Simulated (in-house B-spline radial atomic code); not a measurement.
# Au³⁴⁺: excited configurations

Aim: the energies of several excited configurations of Au³⁴⁺ above a reference configuration, each from its own self-consistent run.

Program: in-house B-spline radial atomic code version 1. Level of theory: Dirac-Hartree-Fock, average of configuration, Fermi nucleus, basis-set limit. These are calculated values, not measurements, unless marked.

## 1. Starting point

- element: gold (Z = 79)
- charge: +34
- electrons: 45
- configuration: [Kr] 4d9
- Hamiltonian: Dirac-Coulomb
- nucleus: Fermi, rms radius 5.437 fm

Outer shells as boxes (Hund's rule):

[Kr] 4d9
```
[Kr] core
4d [↑↓][↑↓][↑↓][↑↓][↑ ]
```

The boxes draw the filling by Hund's rule, which heavy ions in jj coupling don't follow; these runs average over all states of the configuration.

Settings of the run:

```ini
Z = 79
electrons = 45.0
configuration = [Kr] 4d9
hamiltonian = dirac
method = hf
spin_polarised = False
nucleus = fermi
rms_radius = 5.4371
mass_number = 197
atomic_mass = 196.966570103
speed_of_light = 137.035999084
```

From the earlier run of the reference: total energy -18412.542218 hartree. Levels, eight at most:

```tsv
orbital	occupation	energy (eV)	<r> (bohr)
3p3/2	4	-4133.74	0.1874
3d3/2	4	-3681.29	0.1635
3d5/2	6	-3592.93	0.1681
4s1/2	2	-2001.42	0.3813
4p1/2	2	-1878.05	0.3797
4p3/2	4	-1757.03	0.4036
4d3/2	3.6	-1557.46	0.3964
4d5/2	5.4	-1532.76	0.4036
```

## 2. Run with [Kr] 4d8 7s1

Settings: those of step 1 with these lines changed.

```diff
@@ -2,3 +2,3 @@
 electrons = 45.0
-configuration = [Kr] 4d9
+configuration = [Kr] 4d8 7s1
 hamiltonian = dirac
```

From the run's result record (rounded, not every field):

```text
{
  "status": "converged",
  "scf [iteration, energy, orbital gradient]": [
    [1, -18291.7207189, 6.59],
    [2, -18369.8361416, 1.09],
    [3, -18372.4763439, 0.43],
    [4, -18372.9010184, 0.17],
    [5, -18372.9792164, 0.0367],
    [6, -18372.9824436, 0.000577],
    [7, -18372.9824445, 1.18e-05],
    [8, -18372.9824445, 1.88e-07]
  ],
  "energy [hartree]": {"total": -18372.9824444, "kinetic": 21188.1971959, "nuclear": -43901.2826994, "coulomb": 4640.1602679, "exact_exchange": -300.057208826},
  "breit [hartree]": {"gaunt": 24.03465, "retardation": -2.534206, "frequency_dependence": -0.4688733},
  "qed [hartree]": {"self_energy": 18.09128, "uehling": -3.664308, "wichmann_kroll": 0.1601201},
  "recoil [hartree]": 0.0318369,
  "total_with_corrections [hartree]": -18337.3319386,
  "orbitals [hartree, bohr; first row names the columns]": [
    ["name", "occ", "eps", "<r>"],
    ["1s1/2", 2.0, -3037.3948, 0.016868],
    ["2s1/2", 2.0, -583.77681, 0.070436],
    ["2p1/2", 2.0, -560.80102, 0.058071],
    ["2p3/2", 4.0, -493.27837, 0.066581],
    ["3s1/2", 2.0, -179.14501, 0.18182],
    ["3p1/2", 2.0, -168.94857, 0.17232],
    ["3p3/2", 4.0, -153.62106, 0.18726],
    ["3d3/2", 4.0, -137.02736, 0.16335],
    ["3d5/2", 6.0, -133.77229, 0.16791],
    ["4s1/2", 2.0, -74.84541, 0.37975],
    ["4p1/2", 2.0, -70.283335, 0.37795],
    ["4p3/2", 4.0, -65.788115, 0.40165],
    ["4d3/2", 3.2, -58.542277, 0.39382],
    ["4d5/2", 4.8, -57.622437, 0.40089],
    ["7s1/2", 1.0, -17.073181, 1.5445]
  ],
  "sum_r [bohr^k]": {"-1": 555.7579, "1": 11.52623, "2": 6.154405},
  "energy_minus_base [hartree]": 39.5597736,
  "energy_minus_base_with_corrections [hartree]": 39.5425206
}
```

Wall time 0.42 s (1 thread, shared host).

energy_minus_base is the energy less that of the reference run.

## 3. Configuration [Ar] 3d10 4s2 4p5 4d9 6p1

Settings: those of step 2 with these lines changed.

```diff
@@ -2,3 +2,3 @@
 electrons = 45.0
-configuration = [Kr] 4d8 7s1
+configuration = [Ar] 3d10 4s2 4p5 4d9 6p1
 hamiltonian = dirac
```

Main fields:

```text
{
  "status": "converged",
  "scf [iteration, energy, orbital gradient]": [
    [1, -18288.6088281, 7.85],
    [2, -18366.338046, 1.1],
    [3, -18369.1239606, 0.431],
    [4, -18369.5663188, 0.169],
    [5, -18369.6461842, 0.0376],
    [6, -18369.6496879, 0.00082],
    [7, -18369.6496892, 8.48e-06],
    [8, -18369.6496892, 1.84e-07]
  ],
  "energy [hartree]": {"total": -18369.6496892, "kinetic": 21178.9460069, "nuclear": -43900.5228604, "coulomb": 4650.98023498, "exact_exchange": -299.053070691},
  "breit [hartree]": {"gaunt": 23.99007, "retardation": -2.528343, "frequency_dependence": -0.4662612},
  "qed [hartree]": {"self_energy": 18.07652, "uehling": -3.662284, "wichmann_kroll": 0.1600282},
  "recoil [hartree]": 0.03181674,
  "total_with_corrections [hartree]": -18334.0481444,
  "orbitals [hartree, bohr; first row names the columns]": [
    ["name", "occ", "eps", "<r>"],
    ["1s1/2", 2.0, -3037.294, 0.016867],
    ["2s1/2", 2.0, -583.49384, 0.070434],
    ["2p1/2", 2.0, -560.53752, 0.058072],
    ["2p3/2", 4.0, -493.0011, 0.066583],
    ["3s1/2", 2.0, -178.85823, 0.18186],
    ["3p1/2", 2.0, -168.65192, 0.17252],
    ["3p3/2", 4.0, -153.33075, 0.18752],
    ["3d3/2", 4.0, -136.76045, 0.16337],
    ["3d5/2", 6.0, -133.50692, 0.16793],
    ["4s1/2", 2.0, -74.463641, 0.37992],
    ["4p1/2", 1.6667, -70.090145, 0.37781],
    ["4p3/2", 3.3333, -65.605304, 0.40143],
    ["4d3/2", 3.6, -58.229585, 0.39407],
    ["4d5/2", 5.4, -57.311718, 0.40111],
    ["6p1/2", 0.33333, -23.663982, 1.0918],
    ["6p3/2", 0.66667, -22.821808, 1.1329]
  ],
  "sum_r [bohr^k]": {"-1": 555.7483, "1": 11.10839, "2": 4.905932},
  "energy_minus_base [hartree]": 42.8925289,
  "energy_minus_base_with_corrections [hartree]": 42.8263148
}
```

Run time: 0.48 s. Hardware: 1 thread, shared host.

Radial density 4πr²n(r) and radial functions P(r) = rR(r):

```tsv
r (bohr)	4πr²n	4p3/2	4d5/2	6p3/2
0.00161	21.04	0.0095	0.0001	0.0042
0.00243	36.25	0.0202	0.0002	0.0089
0.00366	58.31	0.0421	0.0008	0.0185
0.00552	85.20	0.0858	0.0024	0.0378
0.00833	108.1	0.1682	0.0077	0.0740
0.0126	113.9	0.3111	0.0232	0.1367
0.0190	103.2	0.5201	0.0661	0.2279
0.0286	107.8	0.7393	0.1729	0.3216
0.0431	140.5	0.7774	0.4017	0.3311
0.0650	138.2	0.3253	0.7760	0.1190
0.0981	117.2	-0.6306	1.1050	-0.3008
0.148	133.2	-1.1299	0.8284	-0.4411
0.223	70.79	0.0372	-0.4418	0.2021
0.337	58.64	1.7170	-1.7122	0.5877
0.508	31.44	1.4478	-1.4131	-0.5350
0.766	1.958	0.3374	-0.3849	-0.3386
1.16	1.510	0.0151	-0.0232	1.2161
1.74	0.1902	0.0001	-0.0002	0.4592
2.63	0.0001714	0.0000	0.0000	0.0144
3.97	1.042e-09	0.0000	0.0000	0.0000
```

On the record's full grid the radial density has clear maxima near r = 0.013, 0.053, 0.15, 0.34, 1.2 bohr.

X-ray form factor of the spherical density:

```tsv
sinθ/λ (1/Å)	f (electrons)
0	45.000
0.1	44.644
0.2	43.635
0.3	42.123
0.4	40.281
0.6	36.104
0.8	31.658
1	27.313
1.4	20.524
1.8	16.553
2.5	12.396
4	6.543
6	4.225
```

## 4. [Ar] 3d9 4s2 4p6 4d9 4f1

Settings: those of step 3 with these lines changed.

```diff
@@ -2,3 +2,3 @@
 electrons = 45.0
-configuration = [Ar] 3d10 4s2 4p5 4d9 6p1
+configuration = [Ar] 3d9 4s2 4p6 4d9 4f1
 hamiltonian = dirac
```

Main fields:

```text
{
  "status": "converged",
  "scf [iteration, energy, orbital gradient]": [
    [1, -18239.8575586, 12.4],
    [2, -18266.7361253, 6.37],
    [3, -18326.8119336, 1.02],
    [4, -18327.8379966, 0.342],
    [5, -18328.1606853, 0.171],
    [6, -18328.1966427, 0.0682],
    [7, -18328.2068306, 0.00823],
    [8, -18328.206937, 0.00351],
    [9, -18328.2069457, 0.000569],
    [10, -18328.2069461, 0.000143],
    [11, -18328.2069461, 3.15e-05],
    [12, -18328.2069461, 6.92e-06],
    [13, -18328.2069461, 1.2e-06],
    [14, -18328.2069461, 2.2e-07]
  ],
  "energy [hartree]": {"total": -18328.2069461, "kinetic": 21142.3308461, "nuclear": -43816.3302683, "coulomb": 4642.10205957, "exact_exchange": -296.309583438},
  "breit [hartree]": {"gaunt": 23.90691, "retardation": -2.522359, "frequency_dependence": -0.468693},
  "qed [hartree]": {"self_energy": 18.08902, "uehling": -3.663942, "wichmann_kroll": 0.1601065},
  "recoil [hartree]": 0.03181744,
  "total_with_corrections [hartree]": -18292.6740871,
  "orbitals [hartree, bohr; first row names the columns]": [
    ["name", "occ", "eps", "<r>"],
    ["1s1/2", 2.0, -3038.4753, 0.016868],
    ["2s1/2", 2.0, -584.6809, 0.070403],
    ["2p1/2", 2.0, -561.7605, 0.058041],
    ["2p3/2", 4.0, -494.18825, 0.066535],
    ["3s1/2", 2.0, -178.93974, 0.18133],
    ["3p1/2", 2.0, -168.78851, 0.17177],
    ["3p3/2", 4.0, -153.34828, 0.18665],
    ["3d3/2", 3.6, -129.98818, 0.15343],
    ["3d5/2", 5.4, -126.72187, 0.15793],
    ["4s1/2", 2.0, -74.011066, 0.37943],
    ["4p1/2", 2.0, -69.497921, 0.37748],
    ["4p3/2", 4.0, -64.991334, 0.40138],
    ["4d3/2", 3.6, -64.933157, 0.40243],
    ["4d5/2", 5.4, -63.984465, 0.40963],
    ["4f5/2", 0.42857, -48.604714, 0.37222],
    ["4f7/2", 0.57143, -48.358823, 0.37525]
  ],
  "sum_r [bohr^k]": {"-1": 554.6826, "1": 10.56882, "2": 3.797753},
  "energy_minus_base [hartree]": 84.335272,
  "energy_minus_base_with_corrections [hartree]": 84.2003721
}
```

Run time: 0.82 s. Hardware: 1 thread, shared host.

## 5. Configuration [Kr] 4d8 8g1

Settings: those of step 4 with these lines changed.

```diff
@@ -2,3 +2,3 @@
 electrons = 45.0
-configuration = [Ar] 3d9 4s2 4p6 4d9 4f1
+configuration = [Kr] 4d8 8g1
 hamiltonian = dirac
```

Main fields:

```text
{
  "status": "converged",
  "scf [iteration, energy, orbital gradient]": [
    [1, -18284.2429299, 6.59],
    [2, -18362.6654769, 1.09],
    [3, -18365.282357, 0.431],
    [4, -18365.704342, 0.17],
    [5, -18365.7823679, 0.0366],
    [6, -18365.785545, 0.000593],
    [7, -18365.7855459, 1.25e-05],
    [8, -18365.7855459, 2.15e-07]
  ],
  "energy [hartree]": {"total": -18365.7855459, "kinetic": 21179.3575256, "nuclear": -43874.5629994, "coulomb": 4629.38510921, "exact_exchange": -299.965181237},
  "breit [hartree]": {"gaunt": 24.02556, "retardation": -2.533019, "frequency_dependence": -0.4690087},
  "qed [hartree]": {"self_energy": 18.08359, "uehling": -3.662798, "wichmann_kroll": 0.1600566},
  "recoil [hartree]": 0.03182406,
  "total_with_corrections [hartree]": -18330.1493407,
  "orbitals [hartree, bohr; first row names the columns]": [
    ["name", "occ", "eps", "<r>"],
    ["1s1/2", 2.0, -3037.694, 0.016868],
    ["2s1/2", 2.0, -584.04579, 0.070435],
    ["2p1/2", 2.0, -561.07876, 0.05807],
    ["2p3/2", 4.0, -493.55269, 0.066579],
    ["3s1/2", 2.0, -179.38364, 0.18181],
    ["3p1/2", 2.0, -169.19394, 0.1723],
    ["3p3/2", 4.0, -153.86342, 0.18724],
    ["3d3/2", 4.0, -137.27583, 0.16333],
    ["3d5/2", 6.0, -134.01976, 0.16789],
    ["4s1/2", 2.0, -75.0576, 0.37975],
    ["4p1/2", 2.0, -70.501443, 0.3779],
    ["4p3/2", 4.0, -66.004697, 0.40158],
    ["4d3/2", 3.2, -58.761499, 0.39373],
    ["4d5/2", 4.8, -57.841133, 0.40079],
    ["8g7/2", 0.44444, -9.8798922, 2.3627],
    ["8g9/2", 0.55556, -9.8729487, 2.3648]
  ],
  "sum_r [bohr^k]": {"-1": 555.4197, "1": 12.3441, "2": 9.830945},
  "energy_minus_base [hartree]": 46.7566722,
  "energy_minus_base_with_corrections [hartree]": 46.7251185
}
```

It took 0.59 s on 1 thread, shared host.

## 6. Configuration [Ar] 3d10 4s2 4p5 4d9 7p1

Settings: those of step 5 with these lines changed.

```diff
@@ -2,3 +2,3 @@
 electrons = 45.0
-configuration = [Kr] 4d8 8g1
+configuration = [Ar] 3d10 4s2 4p5 4d9 7p1
 hamiltonian = dirac
```

Main fields:

```text
{
  "status": "converged",
  "scf [iteration, energy, orbital gradient]": [
    [1, -18281.4026665, 7.84],
    [2, -18359.4476542, 1.1],
    [3, -18362.1805237, 0.432],
    [4, -18362.6164378, 0.169],
    [5, -18362.6957478, 0.0374],
    [6, -18362.6991431, 0.000832],
    [7, -18362.6991444, 8.56e-06],
    [8, -18362.6991444, 1.76e-07]
  ],
  "energy [hartree]": {"total": -18362.6991444, "kinetic": 21171.5182815, "nuclear": -43873.1320104, "coulomb": 4637.86465676, "exact_exchange": -298.95007232},
  "breit [hartree]": {"gaunt": 23.98207, "retardation": -2.527001, "frequency_dependence": -0.4660116},
  "qed [hartree]": {"self_energy": 18.07606, "uehling": -3.662283, "wichmann_kroll": 0.1600276},
  "recoil [hartree]": 0.03180925,
  "total_with_corrections [hartree]": -18327.1044774,
  "orbitals [hartree, bohr; first row names the columns]": [
    ["name", "occ", "eps", "<r>"],
    ["1s1/2", 2.0, -3037.6356, 0.016867],
    ["2s1/2", 2.0, -583.81571, 0.070433],
    ["2p1/2", 2.0, -560.8622, 0.058071],
    ["2p3/2", 4.0, -493.32334, 0.066582],
    ["3s1/2", 2.0, -179.15874, 0.18185],
    ["3p1/2", 2.0, -168.95306, 0.17251],
    ["3p3/2", 4.0, -153.62968, 0.18751],
    ["3d3/2", 4.0, -137.06436, 0.16335],
    ["3d5/2", 6.0, -133.81012, 0.16791],
    ["4s1/2", 2.0, -74.734724, 0.37983],
    ["4p1/2", 1.6667, -70.360609, 0.37772],
    ["4p3/2", 3.3333, -65.872567, 0.40132],
    ["4d3/2", 3.6, -58.500181, 0.39389],
    ["4d5/2", 5.4, -57.581377, 0.40092],
    ["7p1/2", 0.33333, -16.477653, 1.5735],
    ["7p3/2", 0.66667, -15.987989, 1.6224]
  ],
  "sum_r [bohr^k]": {"-1": 555.4015, "1": 11.59268, "2": 6.383005},
  "energy_minus_base [hartree]": 49.8430737,
  "energy_minus_base_with_corrections [hartree]": 49.7699819
}
```

It took 0.49 s on 1 thread, shared host.

## 7. All configurations in order

| net move | configuration | energy above the reference (eV) | with Breit, QED, recoil (eV) | largest <r> (bohr) |
| --- | --- | --- | --- | --- |
| 4d → 7s | [Kr] 4d8 7s1 | 1076.48 | 1076.01 | 1.54 |
| 4p → 6p | [Ar] 3d10 4s2 4p5 4d9 6p1 | 1167.17 | 1165.36 | 1.13 |
| 4d → 8g | [Kr] 4d8 8g1 | 1272.31 | 1271.46 | 2.36 |
| 4p → 7p | [Ar] 3d10 4s2 4p5 4d9 7p1 | 1356.30 | 1354.31 | 1.62 |
| 3d → 4f | [Ar] 3d9 4s2 4p6 4d9 4f1 | 2294.88 | 2291.21 | 0.410 |

Quantum defects of the promoted electron, δ = n − ζ/√(−2ε) with ζ = 35 and ε its orbital energy in hartree:

| promotion | δ |
| --- | --- |
| 4d → 7s | 1.010 |
| 4p → 6p | 0.851 |
| 4d → 8g | 0.125 |
| 4p → 7p | 0.842 |

The lowest of them is 4d → 7s at 1076.48 eV and the highest 3d → 4f at 2294.88 eV. Koopmans' estimate of the ionisation threshold is 1532.76 eV; 1 configuration exceeds it by over 2 % and could autoionise. Two partly filled shells share a symmetry and can mix in the average, which may lower the energy, for: 4p → 6p; 4p → 7p; 3d → 4f. These are averages over configurations, without correlation, not spectroscopic levels.
